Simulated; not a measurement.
**GdSe: response to strain**

GdSe is deformed so: z strained by +1.5 % at fixed volume. What stress and forces result, by LAPW, PAW and all-electron datasets made for the crystal?

Computed with an electronic-structure code (DFT PBE, scalar-relativistic, unless a step's input says otherwise).

### 1 The structure to begin with

Symmetry: Fm-3m, No. 225, cubic system. Conventional cell: a = 5.771 Å, b = 5.771 Å, c = 5.771 Å, α = 90.00°, β = 90.00°, γ = 90.00°. Gd (site symmetry m-3m) is surrounded by 6 Se at 2.89 Å. Around Se (site symmetry m-3m) lie 6 Gd at 2.89 Å.

Structure file:

```cif
data_structure
_symmetry_space_group_name_H-M 'Fm-3m'
_symmetry_Int_Tables_number 225
_cell_length_a 5.7710
_cell_length_b 5.7710
_cell_length_c 5.7710
_cell_angle_alpha 90.000
_cell_angle_beta 90.000
_cell_angle_gamma 90.000
_cell_volume 192.20
loop_
_atom_site_label
_atom_site_type_symbol
_atom_site_symmetry_multiplicity
_atom_site_Wyckoff_symbol
_atom_site_fract_x
_atom_site_fract_y
_atom_site_fract_z
_atom_site_occupancy
Gd1 Gd 4 a 0.00000 0.00000 0.00000 1
Se1 Se 4 b 0.50000 0.00000 0.00000 1
```

The file gives the conventional cell by its symmetry; the runs use the cell typed in the input.

Atoms are numbered in the order of the input: Gd1, Se2.

### 2 After the deformation

Space group Fm-3m before, I4/mmm after.

### 3 All-electron LAPW

The input, input.yaml:

```yaml
crystal:
  lattice:
    - [0.0, 2.8640992103, 2.9287825]
    - [2.8640992103, 0.0, 2.9287825]
    - [2.8640992103, 2.8640992103, 0.0]
  atoms:
    - { symbol: Gd, position: [0.0, 0.0, 0.0], spin: 7.0 }
    - { symbol: Se, position: [0.5, 0.5, 0.5] }
magnetization:
  spin_polarized: true
kpoints:
  mp_grid: { grid: [11, 11, 11] }
scf:
  occupations: { method: fermi_dirac, width: 0.03 }
hamiltonian:
  xc: pbe
  pseudopotentials: { kind: all_electron, lapw: { basis_error: 0.00025 } }
output:
  forces: true
  stress: true
  eigenvalues: true
```

Log, shortened:

```text
LAPW: plane waves up to 8.456 Å⁻¹, error target 2.5e-4 eV per atom; small_component_spin mean_spin; Se in spheres of 1.345 Å, 24 of its electrons in bands, Dirac shells []; Gd in spheres of 1.519 Å, 36 of its electrons in bands, Dirac shells []
[...]
Pseudopotentials: kind: all_electron
Pseudopotential: Gd, LAPW, valence charge 36, Koelling and Harmon's equation, gaussian nucleus
Pseudopotential: Se, LAPW, valence charge 24, Koelling and Harmon's equation, gaussian nucleus
Functional definition: PBE
[...]
Crystal: 2 atoms, lattice volume = 48.050 Å³
Basis set: ecut = 272.42953678750587 eV, 531 PW (Γ), exchange–correlation at level 2
Bands: 41, of which v1, the nominal top of the filled ones, is band 30 counted from 1 (29 counted from 0)
Symmetry: 16 space group operations
Space group: I4/mmm (ITA 139), of the structure as read, at distance tolerance 3.6e-5 Å
Magnetic group: BNS 139.531 (UNI 1191), of the structure as read, at distance tolerance 3.6e-5 Å
k-points: 126 of 1331
[...]
Starting moments: Σ|m| = 7 μB on 1 of 2 sites
[...]
SCF iter   1: F=—  HF=-372822.421885 eV  |F-HF|=—  |Δ(HF+E_count)|=         —  Δρ=9.62e-3 (↑7.60e-3 ↓9.62e-3)  dr2=2.90e-1  dr2_m=6.90e-4  M=7.045 μB ∫|m|=7.095 μB  β_m=0.30  ethr=4.83e-4  ⟨swp⟩=2.5  Hψ=62863  notcnv=0
[...]
spin=Collinear: Kerker preconditioning applied to the charge; magnetization (m = ρ↑ − ρ↓) channel mixes plain (no charge-response kernel on spin).
[...]
the basis was enlarged: its passes take 2.8 MiB over the memory plan, 2 of 2 planned eigensolver slots
[...]
SCF iter  12: F=-372822.643376 eV  HF=-372822.643376 eV  |F-HF|=1.47e-8  |Δ(HF+E_count)|=   1.81e-7  Δρ=2.57e-6 (↑1.74e-6 ↓2.57e-6)  dr2=8.70e-9  dr2_m=1.07e-9  M=6.734 μB ∫|m|=6.855 μB  ethr=2.97e-11  ⟨swp⟩=3.0  Hψ=31549  notcnv=0
[...]
SCF converged after 12 iterations
Magnetization: 6.7341 μB (33.3671 up, 26.6329 down)
Absolute magnetization: 6.8545 μB (∫|ρ↑−ρ↓|)
Spin contamination: 0.1076 ħ² per cell (⟨S²⟩ above its minimum at these occupations)
Per-site moments (μB) at R_I (Å): [(6.780522418635805, 1.5193790971112584), (-0.03569898704742158, 1.3447200705103377)]
Free energy (F): -372822.643376 eV
[...]
E sigma→0 (E₀):  -372822.640472 eV
Entropy (-TS):   -0.005808 eV (-2.904 meV/atom)
Fermi energy:    15.993958 eV
[...]
--- Forces (eV/Å), atoms counted from 1 ---
  atom   1  Gd     0.00000000     0.00000000     0.00000000
  atom   2  Se     0.00000000     0.00000000     0.00000000
[...]
--- Stress (GPa, compression-positive) ---
        4.821399       0.000000       0.000000
        0.000000       4.821399       0.000000
        0.000000       0.000000       0.578154
  P = ⅓ Tr σ = 3.4070 GPa (34.070 kbar)
--- Band table (eV; the first three rows and the last of 252) ---
[...]
```

Run time: 2.7 min. Hardware: 1 thread, shared host.

Result: pressure 3.41 GPa; no gap; spin moments Gd1 6.78, Se2 -0.04 μB.

### 4 PAW with frozen cores

input.yaml: that of step 3 with these lines changed.

```diff
@@ -16,3 +16,3 @@
   xc: pbe
-  pseudopotentials: { kind: all_electron, lapw: { basis_error: 0.00025 } }
+  pseudopotentials: { kind: paw }
 output:
@@ -21 +21,2 @@
   eigenvalues: true
+  efg: { contact_densities: true }
```

Log:

```text
Gd: output.efg is read without spin–orbit coupling, which moves field gradients at and beside such atoms by some per cent and up to a factor of two; PAW files take it under magnetization.noncollinear and magnetization.spin_orbit
Engine: dft
Pseudopotentials: kind: paw
Pseudopotential: Gd, paw, valence charge 18, recommended cutoff 420 eV (normal)
Pseudopotential: Se, paw, valence charge 16, recommended cutoff 420 eV (normal)
Functional definition: PBE
  parameter kappa = 0.804
  parameter beta = 0.06672455060314922
  exchange = pbe_x(kappa = kappa, mu = beta*pi^2/3)
  correlation = pbe_c(beta = beta)
Crystal: 2 atoms, lattice volume = 48.050 Å³
Basis set: ecut = 420 eV, 941 PW (Γ), exchange–correlation on 60×60×60 points (8 copies of the dense FFT grid, shifted against one another)
Bands: 25, of which v1, the nominal top of the filled ones, is band 17 counted from 1 (16 counted from 0)
Symmetry: 16 space group operations
Space group: I4/mmm (ITA 139), of the structure as read, at distance tolerance 3.6e-5 Å
Magnetic group: BNS 139.531 (UNI 1191), of the structure as read, at distance tolerance 3.6e-5 Å
k-points: 126 of 1331
Non-local potential: Gd, projectors of the file, l = 0: 3, l = 1: 2, l = 2: 2, l = 3: 3
Non-local potential: Se, projectors of the file, l = 0: 2, l = 1: 2, l = 2: 3, l = 3: 1
PAW form: soft (Blöchl's): semilocal exchange-correlation on the pseudo side does not see the compensation charge
PAW one-centre angular grid: Gd, 590 points (default); XC on 64 Gauss nodes
PAW one-centre angular grid: Se, 590 points (default); XC on 64 Gauss nodes
Initial density: superposition of atomic densities (chi_scale 0.1, normalization cell, long waves kept (reshape's long-wave potential 0.00 eV rms))
Starting moments: Σ|m| = 7 μB on 1 of 2 sites
Initial wavefunctions: pseudopotential atomic-orbital guess
Functional: x = pbe(κ = 0.804, μ = 0.2195149727645171), c = pbe(β = 0.06672455060314922)
SCF iter   1: F=—  HF=-14806.672762 eV  |F-HF|=—  |Δ(HF+E_count)|=         —  Δρ=4.54e-2 (↑4.54e-2 ↓3.75e-2)  dr2=5.68e0  dr2_m=3.00e-2  M=6.648 μB ∫|m|=6.767 μB  β_m=0.30  ethr=3.10e-3  ⟨swp⟩=5.6  Hψ=24553  notcnv=0
Mixer restart at iter 1: flushing history
preconditioner: auto → Kerker (q_TF=auto, 2.575 Å⁻¹)  [metal: Δε(μ)=0.006 eV  Ē_g=11.703 eV  σ=0.030 eV  W_gap=0.05  n_scr=14 (ndim 8)  ℏωp=25.1 eV  f_vac=0.000  D(μ)=4.52/eV (n_scr^D=58)]
spin=Collinear: Kerker preconditioning applied to the charge; magnetization (m = ρ↑ − ρ↓) channel mixes plain (no charge-response kernel on spin).
SCF iter   2: F=—  HF=-14805.732487 eV  |F-HF|=—  |Δ(HF+E_count)|=   9.40e-1  Δρ=2.73e-2 (↑2.73e-2 ↓2.42e-2)  dr2=2.25e0  dr2_m=1.39e-2  M=6.643 μB ∫|m|=6.755 μB  β_m=0.45  ethr=3.10e-3  ⟨swp⟩=3.4  Hψ=13406  notcnv=0  defer=131
SCF iter   3: F=—  HF=-14805.059248 eV  |F-HF|=—  |Δ(HF+E_count)|=   6.73e-1  Δρ=1.15e-2 (↑1.15e-2 ↓1.10e-2)  dr2=3.66e-1  dr2_m=4.28e-3  M=6.630 μB ∫|m|=6.736 μB  β_m=0.52  ethr=3.10e-3  ⟨swp⟩=3.0  Hψ=10870  notcnv=0  defer=132
SCF iter   4: F=—  HF=-14804.910697 eV  |F-HF|=—  |Δ(HF+E_count)|=   1.49e-1  Δρ=6.19e-3 (↑3.60e-3 ↓6.19e-3)  dr2=1.82e-2  dr2_m=2.79e-3  M=6.634 μB ∫|m|=6.751 μB  β_m=0.76  ethr=1.08e-3  ⟨swp⟩=3.9  Hψ=15096  notcnv=0  defer=134
SCF iter   5: F=—  HF=-14804.960662 eV  |F-HF|=—  |Δ(HF+E_count)|=   5.00e-2  Δρ=5.34e-3 (↑1.36e-3 ↓5.34e-3)  dr2=7.53e-3  dr2_m=3.99e-3  M=6.657 μB ∫|m|=6.787 μB  β_m=0.88  ethr=5.37e-5  ⟨swp⟩=2.7  Hψ=12957  notcnv=0  defer=134
SCF iter   6: F=—  HF=-14804.990674 eV  |F-HF|=—  |Δ(HF+E_count)|=   3.00e-2  Δρ=2.45e-3 (↑9.83e-4 ↓2.45e-3)  dr2=2.49e-3  dr2_m=9.85e-4  M=6.708 μB ∫|m|=6.840 μB  β_m=0.94  ethr=2.21e-5  ⟨swp⟩=2.8  Hψ=13508  notcnv=0  defer=134
SCF iter   7: F=—  HF=-14804.992634 eV  |F-HF|=—  |Δ(HF+E_count)|=   1.96e-3  Δρ=3.51e-4 (↑3.11e-4 ↓3.51e-4)  dr2=1.38e-4  dr2_m=2.69e-5  M=6.728 μB ∫|m|=6.853 μB  β_m=0.97  ethr=7.32e-6  ⟨swp⟩=2.1  Hψ=13587  notcnv=0  defer=128
SCF iter   8: F=—  HF=-14804.992740 eV  |F-HF|=—  |Δ(HF+E_count)|=   1.05e-4  Δρ=1.47e-4 (↑8.24e-5 ↓1.47e-4)  dr2=2.30e-5  dr2_m=2.20e-6  M=6.734 μB ∫|m|=6.857 μB  β_m=0.98  ethr=4.05e-7  ⟨swp⟩=2.0  Hψ=10273  notcnv=0  defer=128
SCF iter   9: F=—  HF=-14804.992765 eV  |F-HF|=—  |Δ(HF+E_count)|=   2.53e-5  Δρ=2.73e-5 (↑2.73e-5 ↓2.16e-5)  dr2=9.92e-7  dr2_m=9.57e-8  M=6.738 μB ∫|m|=6.859 μB  β_m=0.99  ethr=6.76e-8  ⟨swp⟩=2.0  Hψ=9480  notcnv=0  defer=128
SCF iter  10: F=—  HF=-14804.992766 eV  |F-HF|=—  |Δ(HF+E_count)|=   9.40e-7  Δρ=1.30e-5 (↑1.30e-5 ↓6.50e-6)  dr2=1.43e-7  dr2_m=8.67e-9  M=6.739 μB ∫|m|=6.860 μB  β_m=0.82  ethr=2.92e-9  ⟨swp⟩=2.0  Hψ=9573  notcnv=0  defer=128
SCF iter  11: F=—  HF=-14804.992766 eV  |F-HF|=—  |Δ(HF+E_count)|=   1.57e-7  Δρ=3.43e-6 (↑3.43e-6 ↓3.32e-6)  dr2=1.91e-8  dr2_m=3.61e-10  M=6.739 μB ∫|m|=6.860 μB  β_m=0.91  ethr=4.19e-10  ⟨swp⟩=2.0  Hψ=9874  notcnv=0  defer=128
SCF iter  12: F=-14804.992766 eV  HF=-14804.992766 eV  |F-HF|=8.19e-10  |Δ(HF+E_count)|=   2.93e-8  Δρ=2.11e-6 (↑9.99e-7 ↓2.11e-6)  dr2=3.14e-9  dr2_m=2.99e-10  M=6.739 μB ∫|m|=6.860 μB  ethr=5.62e-11  ⟨swp⟩=5.8  Hψ=25422  notcnv=0
SCF 1 converged in 12 iterations: F = -14804.992766 eV  dr2 = 3.14e-9
the search or the solves at the SCF's close seem to have found levels that the self-consistency loop had missed (the run counts 1). By its estimate they hold under 1e-12 electrons; where the run keeps them, the occupations were computed again with them
SCF converged after 12 iterations
Magnetization: 6.7391 μB (20.3695 up, 13.6305 down)
Absolute magnetization: 6.8578 μB (∫|ρ↑−ρ↓|, with the PAW one-centre terms)
Spin contamination: 0.1062 ħ² per cell (⟨S²⟩ above its minimum at these occupations)
Per-site moments (μB) at R_I (Å): [(6.744481465560857, 1.18144092424875), (-0.03470219757447009, 1.18144092424875)]
Free energy (F): -14804.992766 eV
Harris-Foulkes:  -14804.992766 eV  (|F-HF|=8.19e-10)
Internal energy: -14804.986909 eV  (E = F + TS)
E sigma→0 (E₀):  -14804.989837 eV
Entropy (-TS):   -0.005857 eV (-2.929 meV/atom)
Fermi energy:    14.322893 eV
--- Per-component energies (eV) ---
  E_band       = -308.852693
  E_kinetic    = 522.408124
  E_local      = -4160.184508  (includes V_loc(G=0)·N_el)
  E_nonlocal   = -299.789196
  E_hartree    = 1935.075423
  E_xc         = -338.387060
  E_vxc        = -352.565443  (∫ρ·V_xc dr)
  E_paw        = -8364.098419  (= ΣΔE_a)
  E_vpaw       = 111.130985  (= ΣTr[D̂ρ^β])
  E_aug_tail   = -0.000590  (compensation charges beyond the density's cutoff)
  E_ewald      = -4100.010682
  E_smearing   = -0.005857  (= −TS)
  E_closure    = -0.000000  (closes the sum)
  Σ components = -14804.992766   (vs F -14804.992766, Δ=0.00e0)
--- Forces (eV/Å), atoms counted from 1 ---
  atom   1  Gd    -0.00000000     0.00000000     0.00000000
  atom   2  Se     0.00000000     0.00000000    -0.00000000
  max |Σ_I F_I| component: 9.47e-30 eV/Å
--- Stress (GPa, compression-positive) ---
        4.802450       0.000000       0.000000
        0.000000       4.802450      -0.000000
        0.000000      -0.000000       0.565486
  P = ⅓ Tr σ = 3.3901 GPa (33.901 kbar)
--- PAW observables at the nuclei: V_zz in 10²¹ V/m², potentials from the cell's mean, atoms counted from 1 ---
  atom   1  Gd V_zz =    +4.347123   η = 0.0000   by run symmetry: allowed
            electrostatic potential = -11778.406534 V   contact ρ = 3982598.039958 e/Å³   contact ρ_s (e/Å³): all electrons +6.434514, valence +75.397482
  atom   2  Se V_zz =    +2.121311   η = 0.0000   by run symmetry: allowed
            electrostatic potential = -4715.623166 V   contact ρ = 262868.870511 e/Å³   contact ρ_s (e/Å³): all electrons -0.646066, valence -0.583897
--- Band table (eV; the first three rows and the last of 252) ---
  k-point 0 ↑: bands = ["-34.4701", "-34.4644", "-34.4575", "-34.4575", "-34.4523", "-31.0892", "-8.5521", "-8.5521", "-8.5513", "-0.5919", "9.4488", "9.4536", "9.4536", "9.7574", "9.7974", "9.7992", "9.7992", "11.9141", "11.9995", "11.9995", "14.1154", "14.3118", "14.3118", "14.8708", "15.1372"]
  k-point 1 ↑: bands = ["-34.4701", "-34.4644", "-34.4575", "-34.4575", "-34.4523", "-31.0881", "-8.5823", "-8.5537", "-8.5533", "-0.5090", "9.4054", "9.4522", "9.4551", "9.7602", "9.7921", "9.7929", "9.7990", "11.4227", "11.6369", "11.6820", "14.2983", "14.4442", "14.4749", "15.3442", "15.5934"]
  k-point 2 ↑: bands = ["-34.4701", "-34.4644", "-34.4575", "-34.4575", "-34.4523", "-31.0850", "-8.6621", "-8.5596", "-8.5565", "-0.2823", "9.2079", "9.4582", "9.4604", "9.7678", "9.7771", "9.7773", "9.7995", "10.5558", "11.0381", "11.0735", "14.5691", "14.8063", "14.8849", "16.4163", "16.6729"]
  k-point 125 ↓: bands = ["-34.4762", "-34.4698", "-34.4635", "-34.4635", "-34.4586", "-28.0896", "-6.7219", "-6.5495", "-6.5185", "-0.0266", "9.5236", "10.5029", "10.7183", "12.8702", "14.7248", "14.7606", "14.7752", "14.7784", "14.8088", "15.0515", "15.1098", "17.3205", "17.8635", "18.8350", "18.8527"]
```

It took 31 s on 1 thread, shared host.

Read from it: pressure 3.39 GPa; no gap; spin moments Gd1 6.74, Se2 -0.03 μB.

(Continued in part 2 of 2.)
